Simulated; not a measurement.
# S on Ag (Silver) (100)

This session takes Ag (Silver) and sets out to prepare the clean (100) slab, then find where and how strongly S adsorbs.

Computed with an electronic-structure code (DFT PBE, scalar-relativistic, plane waves, PAW, unless a step's input says otherwise).

1 further run of the same task is left out (set aside as unsound or not needed).

### Step 1. The structure to begin with

The structure is cubic, space group Fm-3m (No. 225). Conventional cell: a = 4.147 Å, b = 4.147 Å, c = 4.147 Å, α = 90.00°, β = 90.00°, γ = 90.00°. Around Ag (site symmetry m-3m) lie 12 Ag at 2.93 Å.

Coordinates:

```cif
data_structure
_symmetry_space_group_name_H-M 'P 1'
_symmetry_Int_Tables_number 1
_cell_length_a 2.9325
_cell_length_b 2.9325
_cell_length_c 2.9325
_cell_angle_alpha 60.000
_cell_angle_beta 60.000
_cell_angle_gamma 60.000
_cell_volume 17.83
loop_
_atom_site_label
_atom_site_type_symbol
_atom_site_fract_x
_atom_site_fract_y
_atom_site_fract_z
_atom_site_occupancy
Ag1 Ag 0.00000 0.00000 0.00000 1
```

This cell was relaxed beforehand with the same method: volume 17.83 Å³/atom, gap on the mesh none (metal).

### Step 2. Cutting the slab

Miller indices refer to the conventional cell of the relaxed bulk, Fm-3m (No. 225): a = 4.147 Å, b = 4.147 Å, c = 4.147 Å, α = 90.00°, β = 90.00°, γ = 90.00°.

A (100) slab, 6.2 Å thick as cut, with 17 Å of vacuum, in a 2×2 surface cell; its outer planes are Ag (top) and Ag (bottom).

The slab as cut. Its planes from the bottom up:

```
plane  atoms per cell  height over the lowest (Å)
    1             Ag4                        0.00
    2             Ag4                        2.07
    3             Ag4                        4.15
    4             Ag4                        6.22
```

### Step 3. Relaxing the clean slab

Input file input.yaml:

```yaml
crystal:
  lattice:
    - [5.8649961997, 0.0, 0.0]
    - [0.0, 5.8649961997, 0.0]
    - [0.0, 0.0, 23.2207678767]
  atoms:
    - { symbol: Ag, position: [0.25, 0.25, 0.366051633] }
    - { symbol: Ag, position: [0.25, 0.75, 0.366051633] }
    - { symbol: Ag, position: [0.75, 0.25, 0.366051633] }
    - { symbol: Ag, position: [0.75, 0.75, 0.366051633] }
    - { symbol: Ag, position: [0.5, 0.5, 0.4553505443] }
    - { symbol: Ag, position: [0.5, 0.0, 0.4553505443] }
    - { symbol: Ag, position: [0.0, 0.5, 0.4553505443] }
    - { symbol: Ag, position: [0.0, 0.0, 0.4553505443] }
    - { symbol: Ag, position: [0.75, 0.75, 0.5446494557] }
    - { symbol: Ag, position: [0.75, 0.25, 0.5446494557] }
    - { symbol: Ag, position: [0.25, 0.75, 0.5446494557] }
    - { symbol: Ag, position: [0.25, 0.25, 0.5446494557] }
    - { symbol: Ag, position: [0.0, 0.0, 0.633948367] }
    - { symbol: Ag, position: [0.0, 0.5, 0.633948367] }
    - { symbol: Ag, position: [0.5, 0.0, 0.633948367] }
    - { symbol: Ag, position: [0.5, 0.5, 0.633948367] }
basis:
  ecutwfc: 420
kpoints:
  mp_grid: { grid: [5, 5, 1] }
hamiltonian:
  xc: pbe
scf:
  occupations: { method: gaussian, width: 0.1 }
output:
  forces: true
  eigenvalues: true
  write_density: true
  write_potential: true
  elf: true
  volumetric_format: npy
relax:
  adjacent_minimum: "off"
  f_tol: 0.03
  max_steps: 70
  constraints: [{ sites: [0, 1, 2, 3, 4, 5, 6, 7] }]
efield:
  axis: 3
  dipole_correction: true
```

Run with:

```sh
dft run input.yaml --threads 4 --pin off --max-ram 10240MiB --backend cpu --events-out ev --progress --plain --runs-dir out
```

What it wrote:

```text
Warning: RAYON_NUM_THREADS=4 ignored (pool sized by the plan → 4); use --threads N
Engine: dft, x86_64-unknown-linux-gnu
Pseudopotentials: kind: paw
Pseudopotential: Ag, paw, valence charge 19, recommended cutoff 420 eV (normal), Ag.paw
Functional definition: PBE
  parameter kappa = 0.804
  parameter beta = 0.06672455060314922
  exchange = pbe_x(kappa = kappa, mu = beta*pi^2/3)
  correlation = pbe_c(beta = beta)
Crystal: 16 atoms, lattice volume = 798.752 Å³
Basis set: ecut = 420 eV, 15585 PW (Γ), exchange–correlation on 80×80×320 points (8 copies of the dense FFT grid, shifted against one another)
Bands: 183, of which v1, the nominal top of the filled ones, is band 152 counted from 1 (151 counted from 0)
Symmetry: 32 space group operations
k-points: 6 of 25
Non-local potential: Ag, projectors of the file, l = 0: 3, l = 1: 2, l = 2: 2, l = 3: 1
PAW form: soft (Blöchl's): semilocal exchange-correlation on the pseudo side does not see the compensation charge
PAW one-centre angular grid: Ag, 590 points (default); XC on 64 Gauss nodes
Initial density: superposition of atomic densities (neutral atoms: chi_scale 0, normalization atom), corrected by the library's trained network
Initial wavefunctions: pseudopotential atomic-orbital guess
Functional: x = pbe(κ = 0.804, μ = 0.2195149727645171), c = pbe(β = 0.06672455060314922)
SCF iter   1: F=—  HF=-121445.286300 eV  |F-HF|=—  |Δ(HF+E_count)|=         —  Δρ=9.77e-4  dr2=3.64e-2  ethr=1.77e-3  p=0.000 e·Å  D=2.07e-13 V/Å  ΔV_dip=-0.00 eV  dr2_dipole=2.78e-8  V_vac-E_F(+/−)=4.03/4.03 eV  ⟨swp⟩=6.7  Hψ=4300  notcnv=0  defer=48
efield: sawtooth ramp at fractional position 0.9500 (placed from the atoms, in the widest stretch of the axis that holds none; the zero of the levels goes with the place), width 0.1000; the density the first Hamiltonian is built on has a dipole p = 0.000 e·Å; the dipole correction subtracts the counter field D = 2.07e-13 V/Å, which shifts the + side's vacuum level by -0.00 eV against the − side's; the planar-averaged density in the ramp window peaks in size at 8.1e-6 e/Å³
preconditioner: auto → LDOS  [metal: Δε(μ)=0.074 eV  Ē_g=8.681 eV  σ=0.100 eV  W_gap=0.40  n_scr=156 (ndim 8)  ℏωp=17.4 eV  f_vac=0.593  D(μ)=4.19/eV (n_scr^D=6)  β→1.0]
SCF iter   2: F=—  HF=-121445.304418 eV  |F-HF|=—  |Δ(HF+E_count)|=   1.81e-2  Δρ=1.24e-3  dr2=2.81e-2  ethr=1.20e-5  p=-0.000 e·Å  D=-4.84e-6 V/Å  ΔV_dip=0.00 eV  dr2_dipole=1.50e-8  V_vac-E_F(+/−)=4.10/4.10 eV  ⟨swp⟩=2.3  Hψ=2189  notcnv=0  defer=100
SCF iter   3: F=—  HF=-121445.299334 eV  |F-HF|=—  |Δ(HF+E_count)|=   5.08e-3  Δρ=1.65e-4  dr2=3.16e-4  ethr=9.23e-6  p=-0.000 e·Å  D=-3.68e-6 V/Å  ΔV_dip=0.00 eV  dr2_dipole=7.29e-9  V_vac-E_F(+/−)=4.10/4.10 eV  ⟨swp⟩=2.0  Hψ=1487  notcnv=0  defer=100
SCF iter   4: F=—  HF=-121445.298600 eV  |F-HF|=—  |Δ(HF+E_count)|=   7.34e-4  Δρ=1.07e-4  dr2=1.57e-4  ethr=1.04e-7  p=-0.000 e·Å  D=-2.13e-6 V/Å  ΔV_dip=0.00 eV  dr2_dipole=1.26e-9  V_vac-E_F(+/−)=4.11/4.11 eV  ⟨swp⟩=3.5  Hψ=1986  notcnv=0  defer=100
iter 5 did not close the SCF: its close was put off for the readings that it lacked (scf_convergence_deferred on its scf_iter line)
SCF iter   5: F=-121445.298588 eV  HF=-121445.298593 eV  |F-HF|=5.08e-6  |Δ(HF+E_count)|=   7.23e-6  Δρ=3.68e-5  dr2=1.63e-5  ethr=5.16e-8  p=-0.000 e·Å  D=-1.30e-6 V/Å  ΔV_dip=0.00 eV  dr2_dipole=1.01e-10  V_vac-E_F(+/−)=4.12/4.12 eV  ⟨swp⟩=2.0  Hψ=1430  notcnv=0  defer=100
SCF iter   6: F=-121445.298591 eV  HF=-121445.298593 eV  |F-HF|=1.40e-6  |Δ(HF+E_count)|=   5.13e-7  Δρ=1.82e-5  dr2=3.80e-6  ethr=5.37e-9  p=-0.000 e·Å  D=-6.50e-7 V/Å  ΔV_dip=0.00 eV  dr2_dipole=4.26e-12  V_vac-E_F(+/−)=4.12/4.12 eV  ⟨swp⟩=19.5  Hψ=10081  notcnv=0
the search or the solves at the SCF's close seem to have found levels that the self-consistency loop had missed (the run counts 1). By its estimate they hold under 1e-12 electrons; where the run keeps them, the occupations were computed again with them
SCF 1 converged in 6 iterations: F = -121445.298591 eV  dr2 = 3.80e-6
relax step   1: F+E_penalty+E_count = -121445.29859114 eV  Δ(F+E_penalty+E_count) = +0.000e0 eV  max|allowed force component| = 1.171e-1 eV/Å  Δτ_max = 0.0000 Å  (6 SCF iters, dr2 threshold 2.25e-5 eV, accepted)
[... 13 lines left out ...]
relax step   2: F+E_penalty+E_count = -121445.30702610 eV  Δ(F+E_penalty+E_count) = -8.435e-3 eV  max|allowed force component| = 3.342e-2 eV/Å  Δτ_max = 0.0378 Å  (7 SCF iters, accepted)
[... 8 lines left out ...]
relax step   3: F+E_penalty+E_count = -121445.30748211 eV  Δ(F+E_penalty+E_count) = -4.560e-4 eV  max|allowed force component| = 3.650e-3 eV/Å  Δτ_max = 0.0058 Å  (5 SCF iters, accepted)
WARN: The output density's exchange-correlation potential varies sharply where the density is thin. Do not read a vacuum level from v_tot or v_xc, or from such a field of the output density. On a cell that repeats whose density bears no net charge and no dipole along the vacuum's axis use v_es (v_loc + v_h of the components); under efield.dipole_correction with no amplitude use v_es + v_field, which holds any external_charges[].barrier, or the levels of the report's work_function block, which leave it out; under a non-zero efield.amplitude the vacuum is tilted and has no level; on a cell that repeats and bears such a dipole with no correction it is tilted too, and efield.dipole_correction with no amplitude gives each side of its ramp a level where efield: is served; in a cell that repeats whose density bears a net charge (total_charge, or a fill off its count) it is curved and has none; of a slab under crystal.periodic whose density bears no net charge use v_es, which has a level on each side, short of where the two are joined; of another it falls or rises all the way out and has none; of a slab beside external_charges read slab_vacuum_level instead, which it has where they leave it neutral. The grid or the basis barely resolves most such structure, and the values can differ between equally converged runs; as a rule a tighter scf.convergence.dr2_threshold does not remove it. Where the density itself ripples (under the LDA too) a higher basis.ecutwfc lessens it. The files hold the spikes' plane waves up to the density's cutoff. Files: v_tot_of_output_density and the like, and their columns of v_z.tsv (output.write_potential); v_xc_of_output_density and the like, and their columns of v_comp_z.tsv (output.write_potential_components). Measured: with its Gaussian average of σ = 0.25 Å subtracted twice, the exchange-correlation potential is over 0.1 eV at 8 of the grid points where the equally averaged density (valence and model cores) is under 1e-3 e/Å³, and 0.121 eV at the most among them, at an averaged density of 5.6e-9 e/Å³. The input density's (outcome.potential() and, of a run that writes arrays, v_tot and v_xc) is over 0.1 eV, so measured, at 8 points of its own thin density, 0.137 eV at the most. See output.write_potential in the manual, Limitations
SCF converged after 5 iterations
Free energy (F): -121445.307482 eV
Harris-Foulkes:  -121445.307482 eV  (|F-HF|=3.56e-8)
Internal energy: -121445.284119 eV  (E = F + TS)
E sigma→0 (E₀):  -121445.295800 eV
Entropy (-TS):   -0.023363 eV (-1.460 meV/atom)
Fermi energy:    3.304623 eV
Dipole field:    D = 0.000353 V/Å  (p = 0.001560 e·Å, saw-weighted, corrected)
Work function:   Φ+ = 4.1006 eV   Φ− = 4.1088 eV
Levels:          The Fermi level and band energies are counted from a zero that moves with the ramp; work functions are not
--- Per-component energies (eV) ---
  E_band       = -7993.650547
  E_kinetic    = 8431.428699
  E_local      = -436938.908951  (includes V_loc(G=0)·N_el)
  E_nonlocal   = 1286.804940
  E_hartree    = 214784.291377
  E_xc         = -2947.803447
  E_vxc        = -3743.929189  (∫ρ·V_xc dr)
  E_paw        = -62439.884322  (= ΣΔE_a)
  E_vpaw       = -6597.741315  (= ΣTr[D̂ρ^β])
  E_aug_tail   = 0.005210  (compensation charges beyond the density's cutoff)
  E_efield     = 0.000000  (sawtooth field / dipole correction)
  E_vefield    = 0.000798  (∫n·V_field dr)
  E_ewald      = 156378.782375
  E_smearing   = -0.023363  (= −TS)
  E_closure    = 0.000000  (closes the sum)
  Σ components = -121445.307482   (vs F -121445.307482, Δ=0.00e0)
--- Forces (eV/Å), atoms counted from 1 ---
  atom   1  Ag     0.00000000     0.00000000     0.10592714
  atom   2  Ag    -0.00000000     0.00000000     0.10592714
  atom   3  Ag    -0.00000000     0.00000000     0.10592714
  atom   4  Ag    -0.00000000     0.00000000     0.10592714
  atom   5  Ag     0.00000000     0.00000000    -0.10968073
  atom   6  Ag    -0.00000000     0.00000000    -0.10968073
  atom   7  Ag    -0.00000000     0.00000000    -0.10968073
  atom   8  Ag    -0.00000000     0.00000000    -0.10968073
  atom   9  Ag    -0.00000000     0.00000000     0.00364999
  atom  10  Ag    -0.00000000     0.00000000     0.00364999
  atom  11  Ag    -0.00000000     0.00000000     0.00364999
  atom  12  Ag    -0.00000000     0.00000000     0.00364999
  atom  13  Ag     0.00000000    -0.00000000     0.00004519
  atom  14  Ag     0.00000000     0.00000000     0.00004519
  atom  15  Ag    -0.00000000    -0.00000000     0.00004519
  atom  16  Ag     0.00000000     0.00000000     0.00004519
  max |Σ_I F_I| component: 2.34e-4 eV/Å
--- Band table (eV; the first three rows and the last of 6) ---
  k-point 0: bands = ["-88.7354", "-88.7296", "-88.7296", "-88.7251", "-88.7160", "-88.7124", "-88.7124", "-88.7079", "-88.4660", "-88.4615", "-88.4615", "-88.4569", "-88.4454", "-88.4409", "-88.4409", "-88.4364", "-52.2619", "-52.2619", "-52.2559", "-52.2559", "-52.2519", "-52.2519", "-52.2430", "-52.2144", "-52.2144", "-52.2023", "-52.1948", "-52.1948", "-52.1844", "-52.1844", "-52.1843", "-52.1834", "-52.1834", "-52.1769", "-52.1710", "-52.1710", "-52.1542", "-52.1542", "-52.1534", "-52.1534", "-51.9894", "-51.9894", "-51.9853", "-51.9853", "-51.9702", "-51.9702", "-51.9657", "-51.9657", "-51.9391", "-51.9347", "-51.9347", "-51.9317", "-51.9208", "-51.9208", "-51.9181", "-51.9163", "-51.9163", "-51.9135", "-51.9135", "-51.9099", "-51.9010", "-51.9010", "-51.8962", "-51.8962", "-3.8576", "-2.8857", "-2.7939", "-2.7694", "-2.7465", "-2.7452", "-2.7452", "-2.7388", "-2.7388", "-2.6495", "-2.6495", "-2.5724", "-2.3205", "-2.3203", "-2.1763", "-2.1442", "-2.0733", "-2.0733", "-2.0656", "-2.0656", "-1.9311", "-1.9311", "-1.8254", "-1.5631", "-1.5631", "-1.5625", "-1.5620", "-1.5620", "-1.4438", "-1.4438", "-1.4369", "-1.4369", "-1.3531", "-1.3531", "-1.3435", "-1.3435", "-1.3165", "-1.3165", "-0.8928", "-0.8928", "-0.8755", "-0.8755", "-0.8560", "-0.8560", "-0.7935", "-0.7935", "-0.7901", "-0.7901", "-0.7768", "-0.7768", "-0.6889", "-0.6166", "-0.4553", "-0.2888", "-0.2807", "-0.1926", "-0.1910", "-0.1910", "-0.1769", "-0.1769", "-0.1410", "-0.1410", "0.0060", "0.0060", "0.0083", "0.0083", "0.0311", "0.0311", "0.0588", "0.0589", "0.1074", "0.1260", "0.1260", "0.1292", "0.1292", "0.1951", "0.2721", "0.2721", "0.3643", "0.3810", "0.5916", "0.6033", "0.6110", "2.6802", "2.6802", "2.6918", "2.6918", "3.0278", "3.3195", "3.3195", "3.3391", "3.3391", "4.5620", "5.5388", "5.5388", "5.9214", "5.9214", "5.9406", "5.9406", "7.2659", "7.3195", "7.4267", "7.4267", "8.3916", "8.4454", "8.4454", "8.4880", "8.4880", "9.1795", "9.6289", "9.6386", "9.8073", "9.8073", "9.9063", "9.9124", "10.5231", "10.5231", "10.5420", "10.5420"]
[... 3 lines left out ...]
--- Relaxed structure (3 steps of the walk, 3 accepted, 0 SCFs on fresh bases) ---
  F+E_penalty+E_count = -121445.30748211 eV   max|allowed force component| = 3.650e-3 eV/Å
  atoms:
    - { symbol: Ag, position: [0.25, 0.25, 0.366051633] }
    - { symbol: Ag, position: [0.25, 0.7499999999999999, 0.366051633] }
    - { symbol: Ag, position: [0.7499999999999999, 0.25, 0.366051633] }
    - { symbol: Ag, position: [0.7499999999999999, 0.7499999999999999, 0.366051633] }
    - { symbol: Ag, position: [0.5, 0.5, 0.4553505443] }
    - { symbol: Ag, position: [0.5, 0.0, 0.4553505443] }
    - { symbol: Ag, position: [0.0, 0.5, 0.4553505443] }
    - { symbol: Ag, position: [0.0, 0.0, 0.4553505443] }
    - { symbol: Ag, position: [0.7499999999999999, 0.7499999999999999, 0.5448918988866325] }
    - { symbol: Ag, position: [0.7499999999999999, 0.25, 0.5448918988866325] }
    - { symbol: Ag, position: [0.25, 0.7499999999999999, 0.5448918988866325] }
    - { symbol: Ag, position: [0.25, 0.25, 0.5448918988866325] }
    - { symbol: Ag, position: [-9.420315614600896e-34, 8.825132275116308e-35, 0.6324266915532403] }
    - { symbol: Ag, position: [-8.640420204241781e-34, 0.5, 0.6324266915532403] }
    - { symbol: Ag, position: [0.5, 1.5059164667131607e-34, 0.6324266915532403] }
    - { symbol: Ag, position: [0.5, 0.5, 0.6324266915532403] }
```

Wall time 55 s (4 threads of AMD EPYC 7R13 (Zen 3), shared host); peak memory 3 GiB.

Relaxation path:

```
step  energy from step 1 (eV/cell)  largest force component (eV/Å)
   1                        0.0000                          0.1171
   2                       -0.0084                          0.0334
   3                       -0.0089                          0.0037
```

Step 1 is the start.

The cell repeats along c, and a dipole correction in the vacuum removes the field between the copies.

Atoms 1, 2, 3, 4, 5, 6, 7, 8, counted from 1, stay fixed.

From the log: work function 4.10 eV.

Plane-averaged electrostatic potential energy of an electron across the slab, counted from the Fermi level:

(z (Å), V (eV)): (2.61, 4.11), (2.90, 4.11), (3.48, 4.11), (3.77, 4.11), (4.06, 4.11), (4.35, 4.11), (4.93, 4.10), (5.22, 4.10), (5.51, 4.09), (5.81, 4.07), (6.39, 3.93), (6.68, 3.75), (6.97, 3.37), (7.26, 2.56), (7.84, -3.52), (8.13, -7.69), (8.42, -9.87), (9.00, -6.17), (9.29, -2.29), (9.58, -0.70), (9.87, -3.47), (10.45, -9.88), (10.74, -9.66), (11.03, -6.86), (11.32, -2.89), (11.90, -2.82), (12.19, -6.80), (12.48, -9.64), (12.77, -9.92), (13.35, -3.65), (13.64, -1.00), (13.93, -2.85), (14.22, -6.69), (14.80, -9.76), (15.09, -7.26), (15.38, -2.97), (15.96, 2.69), (16.25, 3.43), (16.54, 3.77), (16.84, 3.94), (17.42, 4.06), (17.71, 4.08), (18.00, 4.09), (18.29, 4.10), (18.87, 4.10), (19.16, 4.10), (19.45, 4.10), (19.74, 4.10), (20.32, 4.10), (20.61, 4.10)

Density in a lattice plane of the grid's cell (edges 5.86 and 23.22 Å, at 0.000 of the third edge), which holds Ag.

Ten even steps from '0' (0.00 e/Å³) to '9' (19.44 e/Å³):
```
000000
000000
000000
000000
000000
000000
600600
100100
000000
000000
900900
000000
000000
000000
000000
000000
000000
000000
000000
000000
```
Columns run along the first of these edges and rows up along the second, over one cell in 6 and 20 even steps from the bottom left corner. Atoms in the plane (fractional): Ag at (0.50, 0.46), Ag at (0.00, 0.46), Ag at (1.00, 0.63), Ag at (0.50, 0.63).

ELF in the same plane.

Values, 12 rows by 6 columns:
```
0.00 0.00 0.00 0.00 0.00 0.00
0.00 0.00 0.00 0.00 0.00 0.00
0.02 0.02 0.02 0.02 0.02 0.02
0.45 0.18 0.18 0.45 0.18 0.18
0.21 0.18 0.18 0.21 0.18 0.18
0.25 0.18 0.18 0.25 0.18 0.18
0.35 0.17 0.17 0.35 0.17 0.17
0.13 0.15 0.15 0.13 0.15 0.15
0.01 0.02 0.02 0.01 0.02 0.02
0.00 0.00 0.00 0.00 0.00 0.00
0.00 0.00 0.00 0.00 0.00 0.00
0.00 0.00 0.00 0.00 0.00 0.00
```
Columns run along the first of these edges and rows up along the second, over one cell in 6 and 12 even steps from the bottom left corner. Atoms in the plane (fractional): Ag at (0.50, 0.46), Ag at (0.00, 0.46), Ag at (1.00, 0.63), Ag at (0.50, 0.63).

Both are smooth fields of the valence electrons: close to the nuclei they are not physical.

(Continued in part 2 of 4.)
